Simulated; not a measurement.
# C3H12AlAs: single points with varied inputs, part 2 of 2

Gaussian basis; the settings change from run to run. Earlier steps stand in the parts before.

### Step 6. revPBE0/cc-pVTZ

Options: atoms shaken by 0.15 Å, high accuracy.

Input file in.yaml:

```yaml
crystal:
  periodic: [false, false, false]
  atoms:
    - {symbol: C, position_ang: [-0.136384, 0.855113, -2.038987]}
    - {symbol: Al, position_ang: [0.372905, -0.227479, -0.558769]}
    - {symbol: C, position_ang: [1.872763, 0.374798, 0.784569]}
    - {symbol: C, position_ang: [-0.212954, -2.026450, -0.165976]}
    - {symbol: As, position_ang: [-1.588289, 1.186057, 1.068416]}
    - {symbol: H, position_ang: [0.541916, 0.486090, -2.803537]}
    - {symbol: H, position_ang: [-0.069588, 1.957129, -1.687574]}
    - {symbol: H, position_ang: [-1.173230, 0.457120, -2.430600]}
    - {symbol: H, position_ang: [2.924161, 0.044813, 0.139982]}
    - {symbol: H, position_ang: [1.674968, 0.312832, 1.847088]}
    - {symbol: H, position_ang: [1.938687, 1.387215, 0.989460]}
    - {symbol: H, position_ang: [-0.067205, -2.279380, 0.863725]}
    - {symbol: H, position_ang: [0.603885, -2.880712, -0.651949]}
    - {symbol: H, position_ang: [-1.067558, -2.081733, -0.636993]}
    - {symbol: H, position_ang: [-2.486236, 1.687147, 0.408838]}
    - {symbol: H, position_ang: [-2.566156, -0.014677, 1.925067]}
    - {symbol: H, position_ang: [-1.021279, 1.780757, 2.273140]}
basis:
  gaussian: {orbitals: cc-pVTZ}
hamiltonian: {xc: {name: revPBE0}}
accuracy: high
output: {forces: true}
```

The run is started by

```console
dft run in.yaml --threads 4 --pin off --events-out ev --progress --plain --max-ram 11315MiB
```

The log of the run, shortened:

```text
Functional definition: revPBE0
  name "revPBE0"
  cite "Zhang & Yang, Phys. Rev. Lett. 80, 890 (1998) doi:10.1103/PhysRevLett.80.890"
  cite "Adamo & Barone, J. Chem. Phys. 110, 6158 (1999) doi:10.1063/1.478522"
  cite "Perdew, Burke & Ernzerhof, Phys. Rev. Lett. 77, 3865 (1996) doi:10.1103/PhysRevLett.77.3865"
[...]
6043 factors; integrals over basis functions are off by at most 1.6e-8 eV
[...]
mean field -70736.48327363 eV, -2599.5178133954 hartree, gradient 3.7e-8 eV, S^2 0.000000; 0 other end points of the search recorded, 0 dependent functions left out
[...]
reference -70736.48327866 eV, -2599.5178135804 hartree; 38, 38 occupied and 297, 297 virtual orbitals, 6043 factors
Total energy: -70736.48327866 eV, -2599.5178135804 hartree
Atom 0 at    -0.136384     0.855113    -2.038987 Å, force    -1.869578     0.048144    -0.475821 eV/Å
[...]
Atom 7 at    -1.173230     0.457120    -2.430600 Å, force     1.640032     1.369056     0.825715 eV/Å
Atom 8 at     2.924161     0.044813     0.139982 Å, force    -2.517730     0.661081     2.897989 eV/Å
Atom 9 at     1.674968     0.312832     1.847088 Å, force     0.612042    -2.452258     0.638822 eV/Å
Atom 10 at     1.938687     1.387215     0.989460 Å, force     0.473239     3.148488    -1.326937 eV/Å
Atom 11 at    -0.067205    -2.279380     0.863725 Å, force    -0.832533     0.012465     0.738726 eV/Å
Atom 12 at     0.603885    -2.880712    -0.651949 Å, force    -2.326973     2.366188     0.820462 eV/Å
Atom 13 at    -1.067558    -2.081733    -0.636993 Å, force    -4.919945    -1.291304    -1.841968 eV/Å
Atom 14 at    -2.486236     1.687147     0.408838 Å, force    -8.105840     5.492241    -4.891216 eV/Å
Atom 15 at    -2.566156    -0.014677     1.925067 Å, force     1.462419     2.020967    -1.351322 eV/Å
Atom 16 at    -1.021279     1.780757     2.273140 Å, force    -0.399373     1.249947     0.637594 eV/Å
Dipole moment:    -0.497009     0.390066     0.127463 e Å
```

It took 52 s on 4 threads of Arm Neoverse V2, shared host; peak memory 3.9 GiB.

Largest force 12.619 eV/Å, dipole 3.10 D.

### Step 7. PBE0/6-31G*

This run has charge -1, multiplicity 2, finite nuclei.

Input file in.yaml:

```yaml
crystal:
  periodic: [false, false, false]
  atoms:
    - {symbol: C, position_ang: [-0.070577, 0.712369, -1.993466]}
    - {symbol: Al, position_ang: [0.399844, -0.234284, -0.327231]}
    - {symbol: C, position_ang: [1.957310, 0.397264, 0.706790]}
    - {symbol: C, position_ang: [-0.172188, -2.111057, -0.116836]}
    - {symbol: As, position_ang: [-1.523499, 0.886625, 1.251857]}
    - {symbol: H, position_ang: [0.605550, 0.405214, -2.800441]}
    - {symbol: H, position_ang: [0.022304, 1.799705, -1.906872]}
    - {symbol: H, position_ang: [-1.086073, 0.490930, -2.337181]}
    - {symbol: H, position_ang: [2.884225, 0.049757, 0.234825]}
    - {symbol: H, position_ang: [1.969755, 0.017657, 1.733517]}
    - {symbol: H, position_ang: [2.022718, 1.489003, 0.754273]}
    - {symbol: H, position_ang: [-0.126859, -2.456564, 0.920942]}
    - {symbol: H, position_ang: [0.488731, -2.769243, -0.693619]}
    - {symbol: H, position_ang: [-1.187722, -2.290935, -0.483939]}
    - {symbol: H, position_ang: [-2.510678, 1.877884, 0.681867]}
    - {symbol: H, position_ang: [-2.545955, 0.025100, 1.954958]}
    - {symbol: H, position_ang: [-1.145987, 1.710073, 2.460754]}
basis:
  gaussian: {orbitals: "6-31G*", nuclear_model: gaussian}
total_charge: -1
magnetization: {spin_polarized: true, initial_magnetization: 1}
hamiltonian: {xc: {name: PBE0}}
```

Same command.

The log of the run, shortened:

```text
Functional definition: PBE0
  name "PBE0"
  cite "Adamo & Barone, J. Chem. Phys. 110, 6158 (1999) doi:10.1063/1.478522"
  cite "Perdew, Burke & Ernzerhof, Phys. Rev. Lett. 77, 3865 (1996) doi:10.1103/PhysRevLett.77.3865"
  parent pbe
[...]
1306 factors; integrals over basis functions are off by at most 6.7e-4 eV
[...]
mean field -70720.07474182 eV, -2598.9148109736 hartree, gradient 8.5e-6 eV, S^2 0.753021; 16 other end points of the search recorded, 0 dependent functions left out
reference -70720.07478359 eV, -2598.9148125085 hartree; 39, 38 occupied and 84, 85 virtual orbitals, 1306 factors
Total energy: -70720.07478359 eV, -2598.9148125085 hartree
```

Wall time 45 s (4 threads of Arm Neoverse V2, shared host); peak memory 0.55 GiB.

⟨S²⟩ 0.753.

### Step 8. wB97M-V/6-31G*

This run has a point charge of 0.50 e beside it.

Edit in.yaml of step 7 so:

```diff
@@ -21,5 +21,4 @@
 basis:
-  gaussian: {orbitals: "6-31G*", nuclear_model: gaussian}
-total_charge: -1
-magnetization: {spin_polarized: true, initial_magnetization: 1}
-hamiltonian: {xc: {name: PBE0}}
+  gaussian: {orbitals: "6-31G*", point_charges: [{charge: 0.50, position_ang: [6.607, -0.310, -0.572]}]}
+hamiltonian: {xc: {name: wB97M-V}}
+output: {forces: true}
```

The command is unchanged.

The log of the run, shortened:

```text
Functional definition: wB97M-V
  name "wB97M-V"
  cite "Mardirossian & Head-Gordon, J. Chem. Phys. 144, 214110 (2016) doi:10.1063/1.4952647"
  cite "Becke, J. Chem. Phys. 107, 8554 (1997) doi:10.1063/1.475007"
  cite "Vydrov & Van Voorhis, J. Chem. Phys. 133, 244103 (2010) doi:10.1063/1.3521275"
  # Of w^i u^j: cxij and so on, Table III.
[...]
  gx(w, u) = 1 - cx + cx01*u + cx10*w
  gss(w, u) = css00 + css04*u^4 + css10*w + css20*w^2 + css43*w^4*u^3
  gos(w, u) = cos00 + cos10*w + (cos20 + cos21*u)*w^2 + (cos60 + cos61*u)*w^6
[...]
      + integral(e_c_pw_mod_opposite_spin*gos(b97_w_opposite, b97_u_opposite)) + vv10(b, c)
1306 factors; integrals over basis functions are off by at most 6.7e-4 eV
370 factors; integrals over basis functions are off by at most 3.4e-6 eV
[...]
Atom 7 at    -1.086073     0.490930    -2.337181 Å, force    -0.072209    -0.013655    -0.034724 eV/Å
Atom 8 at     2.884225     0.049757     0.234825 Å, force     0.136408    -0.040838    -0.044601 eV/Å
Atom 9 at     1.969755     0.017657     1.733517 Å, force     0.012833    -0.025848     0.090933 eV/Å
Atom 10 at     2.022718     1.489003     0.754273 Å, force     0.014047     0.098148     0.014994 eV/Å
Atom 11 at    -0.126859    -2.456564     0.920942 Å, force    -0.010766    -0.061253     0.088036 eV/Å
Atom 12 at     0.488731    -2.769243    -0.693619 Å, force     0.028154    -0.098826    -0.045066 eV/Å
Atom 13 at    -1.187722    -2.290935    -0.483939 Å, force    -0.073743    -0.023228    -0.028319 eV/Å
Atom 14 at    -2.510678     1.877884     0.681867 Å, force     0.019822    -0.019753     0.023744 eV/Å
Atom 15 at    -2.545955     0.025100     1.954958 Å, force     0.021410     0.028861    -0.008953 eV/Å
Atom 16 at    -1.145987     1.710073     2.460754 Å, force    -0.028044    -0.004646    -0.008608 eV/Å
Dipole moment:    -0.608159     0.283979     0.402097 e Å
```

It took 10 s on 4 threads of Arm Neoverse V2, shared host; peak memory 0.48 GiB.

Largest force 0.202 eV/Å, dipole 3.76 D.

### Step 9. MP2/x2c-TZVPPall

Set apart from the defaults: relativity set to scalar.

Edit in.yaml of step 8 so:

```diff
@@ -21,4 +21,4 @@
 basis:
-  gaussian: {orbitals: "6-31G*", point_charges: [{charge: 0.50, position_ang: [6.607, -0.310, -0.572]}]}
-hamiltonian: {xc: {name: wB97M-V}}
-output: {forces: true}
+  gaussian: {orbitals: x2c-TZVPPall}
+hamiltonian: {xc: {name: HF}, pseudopotentials: {relativity: scalar}}
+correlation: {method: mp2}
```

Same command.

The log of the run:

```text
Functional definition: HF
  name "HF"
  cite "Fock, Z. Phys. 61, 126 (1930) doi:10.1007/BF01340294"
  parent pbe
  exchange = exact_x
  correlation = 0
2009 factors; integrals over basis functions are off by at most 1.2e-3 eV
mean field evaluation 1: about -71344.2479 eV, gradient 4.6e1 eV
mean field evaluation 2: about -71344.3927 eV, gradient 4.6e1 eV
mean field evaluation 4: about -71350.0828 eV, gradient 3.7e0 eV
mean field evaluation 8: about -71350.1510 eV, gradient 2.6e-1 eV
mean field -71350.15132077 eV, -2622.0696981687 hartree, gradient 2.0e-6 eV, S^2 0.000000; 0 other end points of the search recorded, 0 dependent functions left out
17 core orbitals not correlated: weight in the atoms' cores, before any rotation towards them, 1.000 or more for the frozen orbitals, at most 0.000 for the correlated occupied ones
reference -71350.15132077 eV, -2622.0696981687 hartree; 21, 21 occupied and 313, 313 virtual orbitals, 2009 factors
second order -25.25677643 eV of doubles, -0.00000000 eV of singles
Total energy: -71375.40809720 eV, -2622.9978675830 hartree
Relativity: scalar
```

Wall time 10 s (4 threads of Arm Neoverse V2, shared host); peak memory 1.2 GiB.

### Step 10. LC-wPBE/aug-cc-pVDZ

This run has density fitting with def2-universal-jkfit, the search for lower states set to full.

Edit in.yaml of step 9 so:

```diff
@@ -21,4 +21,4 @@
 basis:
-  gaussian: {orbitals: x2c-TZVPPall}
-hamiltonian: {xc: {name: HF}, pseudopotentials: {relativity: scalar}}
-correlation: {method: mp2}
+  gaussian: {orbitals: aug-cc-pVDZ, fitting: {mean_field: def2-universal-jkfit}}
+hamiltonian: {xc: {name: LC-wPBE}}
+scf: {lower_state_search: full}
```

Same command.

The log of the run, shortened:

```text
Functional definition: LC-wPBE
  name "LC-wPBE"
  cite "Vydrov & Scuseria, J. Chem. Phys. 125, 234109 (2006) doi:10.1063/1.2409292"
  cite "Heyd & Scuseria, J. Chem. Phys. 120, 7274 (2004) doi:10.1063/1.1668634"
  cite "Ernzerhof & Perdew, J. Chem. Phys. 109, 3313 (1998) doi:10.1063/1.476928"
  cite "Perdew, Burke & Ernzerhof, Phys. Rev. Lett. 77, 3865 (1996) doi:10.1103/PhysRevLett.77.3865"
  parent pbe
[...]
835 factors; integrals over basis functions are off by at most 3.4e-1 eV
835 factors; integrals over basis functions are off by at most 5.9e-3 eV
[...]
mean field -70732.67500135 eV, -2599.3778619706 hartree, gradient 3.9e-5 eV, S^2 0.000000; 0 other end points of the search recorded, 0 dependent functions left out
reference -70732.67500137 eV, -2599.3778619712 hartree; 38, 38 occupied and 202, 202 virtual orbitals, 835 factors
Total energy: -70732.67500137 eV, -2599.3778619712 hartree
```

It took 4.8 s on 4 threads of Arm Neoverse V2, shared host; peak memory 0.79 GiB.

### Step 11. The runs in one table

```csv
level,charge,multiplicity,geometry,functions,energy (eV),time
B97/def2-TZVPD,0,1,relaxed,316,-71283.613,31 s
r2SCANh/ANO-RCC-VTZP,0,1,relaxed,335,-71434.765,2.5 min
r2SCAN50/aug-cc-pVTZ,0,1,"shaken, point charge",523,-71285.153,41 s
wB97X/cc-pVTZ,0,1,relaxed,335,-70748.305,20 s
revPBE0/cc-pVTZ,0,1,shaken,335,-70736.483,52 s
PBE0/6-31G*,-1,2,relaxed,123,-70720.075,45 s
wB97M-V/6-31G*,0,1,"relaxed, point charge",123,-70730.638,10 s
MP2/x2c-TZVPPall,0,1,relaxed,351,-71375.408,10 s
LC-wPBE/aug-cc-pVDZ,0,1,relaxed,240,-70732.675,4.8 s
```

### Step 12. Results

The summary covers parts 1 to 2.

| quantity | value |
| --- | --- |
| runs | 9 |
| quickest | LC-wPBE/aug-cc-pVDZ, 4.8 s |
| slowest | r2SCANh/ANO-RCC-VTZP, 2.5 min |
| spread of total energies, same state and geometry | 702.1 eV |

r2SCANh/ANO-RCC-VTZP took 31 times as long as LC-wPBE/aug-cc-pVDZ. The jobs differ in tasks and options as well as level. The totals spread over 702 eV; they can't be compared across methods or bases. Some of these runs are scalar-relativistic and others not, which shifts the totals of all-electron atoms past neon by several eV an atom and more; core potentials, where a basis has them, take the core out of the total altogether. At the PBE0-D4/def2-TZVP geometry and in the same state, the sound runs without point charges leave forces up to 0.41 eV/Å (wB97X/cc-pVTZ), against 12.6 eV/Å where the atoms were moved.
